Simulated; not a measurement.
# The cluster Cs3F3: one molecule under many settings

Aim: run the cluster Cs3F3 under a spread of inputs, and see what each costs and gives.

Method: the settings change from run to run; program: unnamed code, Gaussian basis.

## Step 1: The geometry

The structure was relaxed beforehand with r2SCAN-D4/def2-SVP. Cs takes a core potential in def2 sets; no spin-orbit term is included.

6 atoms, charge 0, spin multiplicity 1.

Atoms are counted from 1 here; the program's logs count them from 0.

Bond lengths: Cs1–F4 2.617 Å, Cs1–F5 2.617 Å, Cs2–F5 2.617 Å, Cs2–F6 2.617 Å, Cs3–F4 2.617 Å, Cs3–F6 2.617 Å. Angles: F4–Cs1–F5 103.5°, F5–Cs2–F6 103.6°, F4–Cs3–F6 103.6°, Cs1–F4–Cs3 136.5°, Cs1–F5–Cs2 136.4°, Cs2–F6–Cs3 136.4°.

## Step 2: MP2/def2-TZVPP

This run has atoms shaken by 0.15 Å, a point charge of 1.00 e beside it.

File in.yaml:

```yaml
crystal:
  periodic: [false, false, false]
  atoms:
    - {symbol: Cs, position_ang: [0.668389, 2.340651, 1.229806]}
    - {symbol: Cs, position_ang: [-2.222501, -1.426145, 1.185079]}
    - {symbol: Cs, position_ang: [1.598929, -0.659061, -2.237456]}
    - {symbol: F, position_ang: [1.652889, 1.557819, -0.885826]}
    - {symbol: F, position_ang: [-1.236702, 0.427055, 1.847474]}
    - {symbol: F, position_ang: [-0.681676, -2.006305, -0.993241]}
basis:
  gaussian: {orbitals: def2-TZVPP, point_charges: [{charge: 1.00, position_ang: [6.252, -0.787, 0.577]}]}
hamiltonian: {xc: {name: HF}}
correlation: {method: mp2}
output: {forces: true}
```

The run is started by

```
> dft run in.yaml --threads 4 --pin off --events-out ev --progress --plain --max-ram 3916MiB
```

What it wrote:

```text
Functional definition: HF
  name "HF"
  cite "Fock, Z. Phys. 61, 126 (1930) doi:10.1007/BF01340294"
  parent pbe
  exchange = exact_x
  correlation = 0
1288 factors; integrals over basis functions are off by at most 1.1e-3 eV
mean field evaluation 1: about -9738.6418 eV, gradient 7.1e1 eV
mean field evaluation 2: about -9739.0675 eV, gradient 7.1e1 eV
mean field evaluation 4: about -9747.7161 eV, gradient 2.1e0 eV
mean field evaluation 8: about -9747.8192 eV, gradient 1.6e-1 eV
mean field evaluation 16: about -9747.8194 eV, gradient 2.6e-6 eV
mean field -9747.81941109 eV, -358.2257560482 hartree, gradient 2.6e-6 eV, S^2 0.000000; 0 other end points of the search recorded, 0 dependent functions left out
3 core orbitals not correlated: weight in the atoms' cores, before any rotation towards them, 1.000 or more for the frozen orbitals, at most 0.000 for the correlated occupied ones
reference -9747.81941109 eV, -358.2257560482 hartree; 24, 24 occupied and 174, 174 virtual orbitals, 1288 factors
second order -33.84572958 eV of doubles, -0.00000000 eV of singles
the calculation of the forces begins
Total energy: -9781.66514067 eV, -359.4695636687 hartree
Atom 0 at     0.668389     2.340651     1.229806 Å, force    -0.699958     0.256762     0.783809 eV/Å
Atom 1 at    -2.222501    -1.426145     1.185079 Å, force    -1.638274    -3.044338    -1.169365 eV/Å
Atom 2 at     1.598929    -0.659061    -2.237456 Å, force    -0.911918    -0.485563     0.049393 eV/Å
Atom 3 at     1.652889     1.557819    -0.885826 Å, force     0.694972    -0.275401    -0.523496 eV/Å
Atom 4 at    -1.236702     0.427055     1.847474 Å, force     1.851980     3.133138     1.028960 eV/Å
Atom 5 at    -0.681676    -2.006305    -0.993241 Å, force     0.707036     0.385267    -0.192388 eV/Å
Dipole moment:     0.271644     0.532680     0.093011 e Å
```

It took 5.5 s on 4 threads of Arm Neoverse V2, shared host; peak memory 0.59 GiB.

Largest force 3.782 eV/Å, dipole 2.91 D.

## Step 3: PBE0/def2-mTZVPP

Set apart from the defaults: charge -1, multiplicity 2, coordinates scaled by 1.12, D4 dispersion.

File in.yaml:

```yaml
crystal:
  periodic: [false, false, false]
  atoms:
    - {symbol: Cs, position_ang: [0.602112, 2.726807, 1.443828]}
    - {symbol: Cs, position_ang: [-2.350438, -1.825247, 1.007351]}
    - {symbol: Cs, position_ang: [1.750100, -0.901223, -2.450271]}
    - {symbol: F, position_ang: [1.978813, 1.551470, -0.861563]}
    - {symbol: F, position_ang: [-1.466460, 0.752345, 2.087508]}
    - {symbol: F, position_ang: [-0.514139, -2.304142, -1.226853]}
basis:
  gaussian: {orbitals: def2-mTZVPP}
total_charge: -1
magnetization: {spin_polarized: true, initial_magnetization: 1}
hamiltonian: {xc: {name: PBE0}, dispersion: d4}
scf: {omitted_lower_state_checks: [starts]}
output: {forces: true}
```

The command is unchanged.

What it wrote, cut to the lines that bear on the results:

```text
Functional definition: PBE0
  name "PBE0"
  cite "Adamo & Barone, J. Chem. Phys. 110, 6158 (1999) doi:10.1063/1.478522"
  cite "Perdew, Burke & Ernzerhof, Phys. Rev. Lett. 77, 3865 (1996) doi:10.1103/PhysRevLett.77.3865"
  parent pbe
[...]
1455 factors; integrals over basis functions are off by at most 6.3e-4 eV
[...]
mean field -9798.21070043 eV, -360.0776017750 hartree, gradient 1.9e-5 eV, S^2 0.750054; 0 other end points of the search recorded, 0 dependent functions left out
[...]
reference -9798.21073457 eV, -360.0776030296 hartree; 28, 27 occupied and 131, 132 virtual orbitals, 1455 factors
Total energy: -9798.30112614 eV, -360.0809248586 hartree
Atom 0 at     0.602112     2.726807     1.443828 Å, force    -0.178762    -0.814227    -0.429698 eV/Å
Atom 1 at    -2.350438    -1.825247     1.007351 Å, force     0.703342     0.542719    -0.298356 eV/Å
Atom 2 at     1.750100    -0.901223    -2.450271 Å, force    -0.526232     0.271611     0.727035 eV/Å
Atom 3 at     1.978813     1.551470    -0.861563 Å, force    -0.273653    -0.219587     0.123739 eV/Å
Atom 4 at    -1.466460     0.752345     2.087508 Å, force     0.201445    -0.102636    -0.296769 eV/Å
Atom 5 at    -0.514139    -2.304142    -1.226853 Å, force     0.073860     0.322121     0.174049 eV/Å
Dipole moment:    -0.002872    -0.003331    -0.000098 e Å
Checks for a lower state left out: starts
```

It took 8 s on 4 threads of Arm Neoverse V2, shared host; peak memory 0.64 GiB.

Largest force 0.938 eV/Å, ⟨S²⟩ 0.750.

## Step 4: B97/def2-TZVPP

Set apart from the defaults: density fitting with def2-universal-jkfit.

File in.yaml:

```yaml
crystal:
  periodic: [false, false, false]
  atoms:
    - {symbol: Cs, position_ang: [0.537600, 2.434649, 1.289133]}
    - {symbol: Cs, position_ang: [-2.098606, -1.629685, 0.899420]}
    - {symbol: Cs, position_ang: [1.562590, -0.804664, -2.187742]}
    - {symbol: F, position_ang: [1.766798, 1.385241, -0.769253]}
    - {symbol: F, position_ang: [-1.309339, 0.671737, 1.863846]}
    - {symbol: F, position_ang: [-0.459052, -2.057269, -1.095404]}
basis:
  gaussian: {orbitals: def2-TZVPP, fitting: {mean_field: def2-universal-jkfit}}
hamiltonian: {xc: {name: B97}}
```

Same command.

What it wrote, cut to the lines that bear on the results:

```text
Functional definition: B97
  name "B97"
  cite "Becke, J. Chem. Phys. 107, 8554 (1997) doi:10.1063/1.475007"
[...]
      + integral(e_c_pw_opposite_spin*poly(b97_u_opposite, cos0, cos1, cos2))
621 factors; integrals over basis functions are off by at most 1.6e0 eV
[...]
mean field -9804.17153031 eV, -360.2966582328 hartree, gradient 2.7e-5 eV, S^2 0.000000; 0 other end points of the search recorded, 0 dependent functions left out
reference -9804.17160895 eV, -360.2966611228 hartree; 27, 27 occupied and 174, 174 virtual orbitals, 621 factors
Total energy: -9804.17160895 eV, -360.2966611228 hartree
```

It took 6.5 s on 4 threads of Arm Neoverse V2, shared host.

## Step 5: PBE0/def2-TZVPP

Options: charge +1, multiplicity 2, atoms shaken by 0.03 Å, D3(BJ) dispersion.

File in.yaml:

```yaml
crystal:
  periodic: [false, false, false]
  atoms:
    - {symbol: Cs, position_ang: [0.519329, 2.419598, 1.319420]}
    - {symbol: Cs, position_ang: [-2.103836, -1.563058, 0.871303]}
    - {symbol: Cs, position_ang: [1.552312, -0.782300, -2.217956]}
    - {symbol: F, position_ang: [1.767899, 1.386095, -0.785599]}
    - {symbol: F, position_ang: [-1.285560, 0.687654, 1.861142]}
    - {symbol: F, position_ang: [-0.463989, -2.049490, -1.090464]}
basis:
  gaussian: {orbitals: def2-TZVPP}
total_charge: 1
magnetization: {spin_polarized: true, initial_magnetization: 1}
hamiltonian: {xc: {name: PBE0}, dispersion: d3bj}
output: {forces: true}
```

Same command.

What it wrote, cut to the lines that bear on the results:

```text
Functional definition: PBE0
  name "PBE0"
  cite "Adamo & Barone, J. Chem. Phys. 110, 6158 (1999) doi:10.1063/1.478522"
  cite "Perdew, Burke & Ernzerhof, Phys. Rev. Lett. 77, 3865 (1996) doi:10.1103/PhysRevLett.77.3865"
  parent pbe
[...]
1188 factors; their error is unknown
[...]
mean field -9790.70614089 eV, -359.8018142986 hartree, gradient 6.2e-6 eV, S^2 0.757537; 6 other end points of the search recorded, 0 dependent functions left out
[...]
reference -9790.70621467 eV, -359.8018170100 hartree; 27, 26 occupied and 174, 175 virtual orbitals, 1188 factors
Total energy: -9790.81061566 eV, -359.8056536759 hartree
Atom 0 at     0.519329     2.419598     1.319420 Å, force     0.182276     0.217656    -0.010106 eV/Å
Atom 1 at    -2.103836    -1.563058     0.871303 Å, force    -0.161328    -0.155830     0.060180 eV/Å
Atom 2 at     1.552312    -0.782300    -2.217956 Å, force     0.061520    -0.073701    -0.108259 eV/Å
Atom 3 at     1.767899     1.386095    -0.785599 Å, force     0.025543     0.085920     0.034607 eV/Å
Atom 4 at    -1.285560     0.687654     1.861142 Å, force    -0.136347    -0.019380     0.111464 eV/Å
Atom 5 at    -0.463989    -2.049490    -1.090464 Å, force     0.028336    -0.054665    -0.087886 eV/Å
Dipole moment:     0.003782     0.015286    -0.043207 e Å
```

Run time: 26 s. Hardware: 4 threads of Arm Neoverse V2, shared host; peak memory 0.97 GiB.

Largest force 0.284 eV/Å, ⟨S²⟩ 0.758.

## Step 6: All runs side by side

```csv
level,charge,multiplicity,geometry,functions,energy (eV),time
MP2/def2-TZVPP,0,1,"shaken, point charge",201,-9781.665,5.5 s
PBE0/def2-mTZVPP,-1,2,scaled,159,-9798.301,8 s
B97/def2-TZVPP,0,1,relaxed,201,-9804.172,6.5 s
PBE0/def2-TZVPP,1,2,shaken,201,-9790.811,26 s
```

## Step 7: Outcome

| quantity | value |
| --- | --- |
| runs | 4 |
| quickest | MP2/def2-TZVPP, 5.5 s |
| slowest | PBE0/def2-TZVPP, 26 s |

What this shows: The runs differ in state or geometry as well as level, so their energies can't be set against each other. PBE0/def2-TZVPP took 5 times as long as MP2/def2-TZVPP. The jobs differ in tasks and options as well as level.
